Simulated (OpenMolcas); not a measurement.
# Os⁴⁺ among point charges: CASSCF and CASPT2 levels and susceptibility, part 2 of 2

How does a field of 6 point charges split the states of Os⁴⁺, and what χT follows?

OpenMolcas 26.06; ANO-RCC-VDZP, DKH2, active space 4 electrons in 5 orbitals (5d), orbitals: per spin and parity. Surroundings: 6 point charges of -1.7 e arranged as a trigonal antiprism (D3d), 1.95 Å from the ion, with a polar angle of 64.6° against the regular 54.74°. The steps go on from the part before.

### Step 6. RASSI: spin-orbit coupling between the states

Input file a.inp:

```
&RASSI
NrOfJobIphs=3 5 45 50
1 2 3 4 5
1 2 3 4 5 6 7 8 9 10 11 12 13 14 15 16 17 18 19 20 21 22 23 24 25 26 27
28 29 30 31 32 33 34 35 36 37 38 39 40 41 42 43 44 45
1 2 3 4 5 6 7 8 9 10 11 12 13 14 15 16 17 18 19 20 21 22 23 24 25 26 27
28 29 30 31 32 33 34 35 36 37 38 39 40 41 42 43 44 45 46 47 48 49 50
IphNames
JOB001
JOB002
JOB003
EJob
SpinOrbit
DIPRint=1.0
SOCoupling=1000.0
Subsets=2
Property=9
'ANGMOM' 1 'ANGMOM' 2 'ANGMOM' 3 'MLTPL  1' 1 'MLTPL  1' 2 'MLTPL  1' 3
'AMFI' 1 'AMFI' 2 'AMFI' 3
SOProperty=3
'ANGMOM' 1 'ANGMOM' 2 'ANGMOM' 3
```

Started as:

```console
> OMP_NUM_THREADS=1 MOLCAS_MEM=1689 MOLCAS_PROJECT=a pymolcas a.inp > a.log
```

Log:

```text
SPIN-FREE ENERGIES:
  (Shifted by EMIN (a.u.) =     -17245.4138076663)

 SF State       Relative EMIN(au)   Rel lowest level(eV)    D:o, cm**(-1)      L_eff

     1             0.0000000000        0.0000000000              0.0000         2.0
     2             0.0000000508        0.0000013820              0.0111         2.0
     6             0.0296223996        0.8060665561           6501.3652         3.9
     7             0.0475781667        1.2946678707          10442.2006         3.7
     8             0.0475782197        1.2946693143          10442.2122         3.7
     3             0.0648689916        1.7651751856          14237.0980         2.0
     4             0.0648690798        1.7651775870          14237.1174         2.0
     9             0.0698775175        1.9014641189          15336.3424         4.0
    10             0.0772163450        2.1011637876          16947.0288         4.1
    11             0.0772163674        2.1011643974          16947.0338         4.1
    51             0.0790720639        2.1516604723          17354.3121         4.2
    52             0.0790720887        2.1516611473          17354.3175         4.2
    12             0.0877666544        2.3882523329          19262.5541         4.5
    13             0.0877666944        2.3882534205          19262.5629         4.5
    53             0.0890571306        2.4233679785          19545.7809         5.0
    54             0.0890571693        2.4233690318          19545.7894         5.0
    14             0.0914105453        2.4874076548          20062.2957         3.1
    55             0.0918235386        2.4986457741          20152.9373         5.4
    15             0.0943240991        2.5666894924          20701.7469         4.0
    16             0.0943241410        2.5666906328          20701.7561         4.0
     5             0.0991525645        2.6980787294          21761.4725         2.0
    17             0.1045665793        2.8454015778          22949.7114         3.2
    18             0.1045666246        2.8454028110          22949.7214         3.2
    19             0.1051584964        2.8615084637          23079.6222         3.5
    20             0.1101351338        2.9969296657          24171.8679         3.5
    56             0.1147505343        3.1225211101          25184.8312         3.3
    57             0.1186347724        3.2282166137          26037.3229         4.7
    58             0.1213675562        3.3025794507          26637.0997         4.9
    59             0.1213675801        3.3025801002          26637.1049         4.9
    21             0.1232486995        3.3537679667          27049.9629         4.1
    60             0.1237996366        3.3687597285          27170.8796         5.6
    22             0.1362599320        3.7078216400          29905.5983         2.8
    23             0.1362599483        3.7078220843          29905.6019         2.8
    61             0.1374182798        3.7393418890          30159.8263         4.9
    62             0.1374183157        3.7393428657          30159.8342         4.9
    24             0.1400911632        3.8120747506          30746.4564         3.0
    25             0.1427728751        3.8850478490          31335.0241         4.4
    26             0.1427729413        3.8850496510          31335.0387         4.4
    27             0.1434854906        3.9044391056          31491.4252         3.7
    63             0.1460047313        3.9729911369          32044.3346         4.1
Eigenvalues of complex Hamiltonian:
   -----------------------------------
  (Shifted by EMIN (a.u.) =     -17245.4138076663)

 SO State       Relative EMIN(au)   Rel lowest level(eV)    D:o, cm**(-1)     J-value

     1            -0.0475332898        0.0000000000              0.0000         1.3
     2            -0.0369352152        0.2883882997           2326.0085         1.4
     3            -0.0279069050        0.5340611361           4307.4936         2.0
     4            -0.0279069016        0.5340612302           4307.4943         2.0
     5            -0.0182363439        0.7972105106           6429.9364         2.3
     6            -0.0182363125        0.7972113644           6429.9433         2.3
     7            -0.0130319444        0.9388294354           7572.1701         2.3
     8            -0.0052678562        1.1501010381           9276.1905         2.2
     9            -0.0029445752        1.2133207346           9786.0917         2.0
    10            -0.0029445724        1.2133208101           9786.0923         2.0
    11             0.0142765543        1.6819315417          13565.6927         2.9
    12             0.0142765681        1.6819319154          13565.6958         2.9
    13             0.0188710722        1.8069547406          14574.0729         2.8
    14             0.0208280000        1.8602054609          15003.5689         2.9
    15             0.0208280132        1.8602058190          15003.5718         2.9
    16             0.0284016669        2.0662954368          16665.7966         2.7
    17             0.0312502582        2.1438095534          17290.9901         2.8
    18             0.0335733986        2.2070254249          17800.8605         2.9
    19             0.0370189254        2.3007829861          18557.0663         2.4
    20             0.0370189360        2.3007832724          18557.0686         2.4
    21             0.0390050115        2.3548271402          18992.9618         3.0
    22             0.0390050250        2.3548275093          18992.9647         3.0
    23             0.0450346547        2.5189020902          20316.3155         2.7
    24             0.0454886640        2.5312563129          20415.9590         2.8
    25             0.0454886850        2.5312568858          20415.9636         2.8
    26             0.0502733069        2.6614530784          21466.0667         2.9
    27             0.0502733069        2.6614530796          21466.0668         2.9
    28             0.0525902852        2.7245012711          21974.5847         3.1
    29             0.0525902920        2.7245014566          21974.5862         3.1
    30             0.0534152102        2.7469486236          22155.6348         2.6
    31             0.0534440241        2.7477326902          22161.9587         3.0
    32             0.0589092375        2.8964487225          23361.4344         3.5
    33             0.0635684852        3.0232333108          24384.0211         3.7
    34             0.0635684877        3.0232333807          24384.0217         3.7
    35             0.0664231062        3.1009115049          25010.5380         3.8
    36             0.0676452635        3.1341681016          25278.7705         2.9
    37             0.0690490441        3.1723669177          25586.8648         3.1
    38             0.0690490547        3.1723672062          25586.8671         3.1
    39             0.0719557196        3.2514615857          26224.8063         3.3
    40             0.0732862981        3.2876684711          26516.8345         3.9
    41             0.0732863004        3.2876685329          26516.8350         3.9
Weights of the five most important spin-orbit-free states for each spin-orbit state.

 SO State  Total energy (au)           Spin-free states, spin, and weights
 -------------------------------------------------------------------------------------------------------
    1        -0.047533       1 2.0  0.2902    2 2.0  0.2902    7 1.0  0.0650    8 1.0  0.0650    6 1.0  0.0493
    2        -0.036935       1 2.0  0.4091    2 2.0  0.4091    7 1.0  0.0366    8 1.0  0.0366    3 2.0  0.0188
    3        -0.027907       1 2.0  0.4210    2 2.0  0.3223    7 1.0  0.0897    6 1.0  0.0444    4 2.0  0.0291
    4        -0.027907       2 2.0  0.4210    1 2.0  0.3223    8 1.0  0.0897    6 1.0  0.0444    3 2.0  0.0291
    5        -0.018236       1 2.0  0.6509    2 2.0  0.0919    6 1.0  0.0712    7 1.0  0.0491    8 1.0  0.0295
    6        -0.018236       2 2.0  0.6509    1 2.0  0.0919    6 1.0  0.0712    8 1.0  0.0491    7 1.0  0.0295
    7        -0.013032       2 2.0  0.3742    1 2.0  0.3741    6 1.0  0.1423   24 1.0  0.0155    8 1.0  0.0154
    8        -0.005268       1 2.0  0.4340    2 2.0  0.4340    9 1.0  0.0350   27 1.0  0.0224    8 1.0  0.0090
    9        -0.002945       1 2.0  0.4084    2 2.0  0.3101    6 1.0  0.1573    4 2.0  0.0208    3 2.0  0.0207
   10        -0.002945       2 2.0  0.4084    1 2.0  0.3101    6 1.0  0.1573    3 2.0  0.0208    4 2.0  0.0207
   11         0.014277       6 1.0  0.3570    9 1.0  0.1565    2 2.0  0.1444    1 2.0  0.0834    3 2.0  0.0437
   12         0.014277       6 1.0  0.3570    9 1.0  0.1565    1 2.0  0.1444    2 2.0  0.0834    4 2.0  0.0437
```

These steps took 24 s in all on 1 thread of Arm Neoverse V1, shared host.

Spin-free states, with their symmetry labels:

```
state  degeneracy  E (cm-1)  free-ion L (%)
   5E           2         0         D (100)
  3A2           1      6501          H (39)
   3E           2     10442          H (33)
   5E           2     14237         D (100)
  3A1           1     15336          G (42)
   3E           2     16947          H (52)
   1E           2     17354          G (47)
   3E           2     19263          H (71)
   1E           2     19546          I (60)
  3A2           1     20062          F (60)
  1A1           1     20153          I (71)
   3E           2     20702          H (39)
  5A1           1     21761         D (100)
   3E           2     22950          G (31)
  3A1           1     23080          G (63)
  3A2           1     24172          H (45)
  1A1           1     25185          G (40)
  1A1           1     26037          G (51)
   1E           2     26637          G (49)
  3A2           1     27050          H (47)
  1A2           1     27171          I (83)
   3E           2     29906          P (38)
   1E           2     30160          I (55)
  3A2           1     30746          F (70)
```

With spin-orbit coupling:

```
E (cm-1)  Degeneracy  Label  2S+1               g
     0.0           1     A1     5                
    2326           1     A2     5                
    4307           2      E     5  0.00 0.00 0.01
    6430           2      E     5  0.00 0.00 2.52
    7572           1     A1     5                
    9276           1     A2     5                
    9786           2      E     5  0.00 0.00 7.30
   13566           2      E     3  0.00 0.00 1.71
   14574           1     A1     3                
   15004           2      E     3  0.00 0.00 0.05
   16666           1     A1     3                
   17291           1     A1     5                
   17801           1     A2     3                
   18557           2      E     5  0.00 0.00 3.25
   18993           2      E     3  0.00 0.00 0.56
   20316           1     A2     3                
   20416           2      E     5  0.00 0.00 2.46
   21466           2      E     3  0.00 0.00 0.93
   21975           2      E     3  0.00 0.00 1.90
   22156           1     A2     3                
   22162           1     A1     3                
   23361           1     A1     3                
   24384           2      E     3  0.00 0.00 0.90
   25011           1     A2     3
```

The table of states holds 24 of 67 computed; the rest, higher up, is left out. Principal g values are given for doublets only; a zero marks a field direction without first-order Zeeman splitting.

Powder χT (cm³ K/mol): 0.00 at 2 K, 0.00 at 5 K, 0.00 at 10 K, 0.01 at 20 K, 0.02 at 50 K, 0.05 at 100 K, 0.07 at 150 K, 0.09 at 200 K, 0.12 at 250 K, 0.14 at 300 K.

### Step 7. CASPT2: IPEA 0.25, imaginary shift 0.1 (closed shells correlated: 5s 5p)

Input file a.inp:

```
>>> COPY JOB001 $Project.JobIph
&CASPT2
Multistate=5 1 2 3 4 5
NoMult
Frozen=14 16
IPEA=0.25
Imaginary=0.1
MaxIter=60
WThr=0.0 0.3 0.05
PrWF=0.5
NoMix
>>> COPY JOB002 $Project.JobIph
&CASPT2
Multistate=45 1 2 3 4 5 6 7 8 9 10 11 12 13 14 15 16 17 18 19 20 21 22
23 24 25 26 27 28 29 30 31 32 33 34 35 36 37 38 39 40 41 42 43 44 45
NoMult
Frozen=14 16
IPEA=0.25
Imaginary=0.1
MaxIter=60
WThr=0.0 0.3 0.05
PrWF=0.5
NoMix
>>> COPY JOB003 $Project.JobIph
&CASPT2
Multistate=50 1 2 3 4 5 6 7 8 9 10 11 12 13 14 15 16 17 18 19 20 21 22
23 24 25 26 27 28 29 30 31 32 33 34 35 36 37 38 39 40 41 42 43 44 45 46
47 48 49 50
NoMult
Frozen=14 16
IPEA=0.25
Imaginary=0.1
MaxIter=60
WThr=0.0 0.3 0.05
PrWF=0.5
NoMix
```

Log, cut to the lines that bear on the results:

```text
[...]
      Active orbitals                            5   0
[...]
      E2 (Variational):          -0.1887056520
      Total energy:          -17245.6025133183
[...]
::    CASPT2 Root  1     Total energy: -17245.60251332
::    CASPT2 Root  2     Total energy: -17245.60243523
[...]
::    CASPT2 Root 27     Total energy: -17245.40668802
::    CASPT2 Root 28     Total energy: -17245.39975828
::    CASPT2 Root 29     Total energy: -17245.39975838
::    CASPT2 Root 30     Total energy: -17245.38730571
```

This run took 11 s in all on 1 thread of Arm Neoverse V1, shared host.

SS-CASPT2: lowest energy less the reference's lowest, -0.1887 hartree; reference weights 0.955 to 0.969.

Spin-free states, with their symmetry labels:

```
state  degeneracy  E (cm-1)  free-ion L (%)
   5E           2         0         D (100)
  3A2           1      4803          H (39)
   3E           2      9200          H (33)
  3A1           1     13783          G (42)
   5E           2     14414         D (100)
   1E           2     14803          G (47)
   3E           2     15455          H (52)
   1E           2     17712          I (60)
  3A2           1     18157          F (60)
   3E           2     18256          H (71)
  1A1           1     18495          I (71)
   3E           2     19208          H (39)
   3E           2     20832          G (31)
  3A1           1     21112          G (63)
  3A2           1     22041          H (45)
  5A1           1     22288         D (100)
  1A1           1     22535          G (40)
  1A1           1     23750          G (51)
   1E           2     24710          G (49)
  1A2           1     25497          I (83)
  3A2           1     25894          H (47)
   1E           2     28026          I (55)
   3E           2     28208          P (38)
  3A2           1     28503          F (70)
```

With spin-orbit coupling:

```
E (cm-1)  Degeneracy  Label  2S+1               g
       0           1     A1     5                
    2740           1     A2     5                
    4570           2      E     5  0.00 0.00 0.11
    6630           2      E     5  0.00 0.00 2.28
    7740           1     A1     5                
    9700           1     A2     5                
    9950           2      E     5  0.00 0.00 6.13
   13050           2      E     3  0.00 0.00 2.76
   14190           1     A1     3                
   14270           2      E     3  0.00 0.00 0.25
   15970           1     A1     3                
   17140           1     A1     3                
   17270           1     A2     3                
   18240           2      E     3  0.00 0.00 1.30
   18650           2      E     5  0.00 0.00 2.17
   20170           1     A2     3                
   20320           2      E     3  0.00 0.00 2.38
   20770           2      E     3  0.00 0.00 0.41
   21730           1     A1     3                
   21990           2      E     5  0.00 0.00 1.58
   22100           1     A2     3                
   23050           1     A1     3                
   24100           2      E     3  0.00 0.00 0.98
   24360           1     A2     3
```

Powder χT (cm³ K/mol): 0.00 at 2 K, 0.00 at 5 K, 0.00 at 10 K, 0.01 at 20 K, 0.02 at 50 K, 0.04 at 100 K, 0.06 at 150 K, 0.08 at 200 K, 0.10 at 250 K, 0.12 at 300 K.

### Step 8. The methods side by side

A. CASSCF
B. SS-CASPT2, IPEA 0.25, imaginary shift 0.1 (closed shells correlated: 5s 5p)

```
method  ground state  first state of that spin (cm-1)  first gap with spin-orbit (cm-1)  χT at 300 K
     A            5E                         5E 14240                            2326.0         0.14
     B            5E                         5E 14410                            2737.2         0.12
```

### Step 9. Outcome

The summary covers parts 1 to 2.

| quantity | value |
| --- | --- |
| method | SS-CASPT2, IPEA 0.25, imaginary shift 0.1 (closed shells correlated: 5s 5p) |
| spin-free ground state | 5E, 2-fold in its orbital part |
| first state of the same spin within the active space | 5E at 14400 cm⁻¹ |
| lowest level | 1-fold A1 |
| next level | 2737.2 cm⁻¹ |
| χT at 300 K | 0.12 cm³ K/mol |
| effective moment at 300 K | 0.99 μB |

Cost by method:

```
                                              method  time of its own steps  time with the reference
                                           A. CASSCF                   24 s                     24 s
B. SS-CASPT2, IPEA 0.25, imaginary shift 0.1, +5s 5p                   11 s                     36 s
```

Times are of one thread on a shared host.

In words: The spin-free ground state (5E) comes to 100 % from free-ion D terms and keeps the highest spin of the shell. χT at 300 K is 0.12, against 3.01 cm³ K/mol for the spin alone, so spin-orbit coupling lowers it. An active space of the d shell alone favours high spin; real ions in strong fields can be low spin. CASPT2 does not keep the components of a term degenerate, and the means are used. The field of point charges can differ much from that of real complexes. With metal d orbitals alone active, the gaps between spin states are rough; where two lie within a few thousand cm-1, their order is open. Point charges carry no covalency, so the field is a model and not that of real ligands.
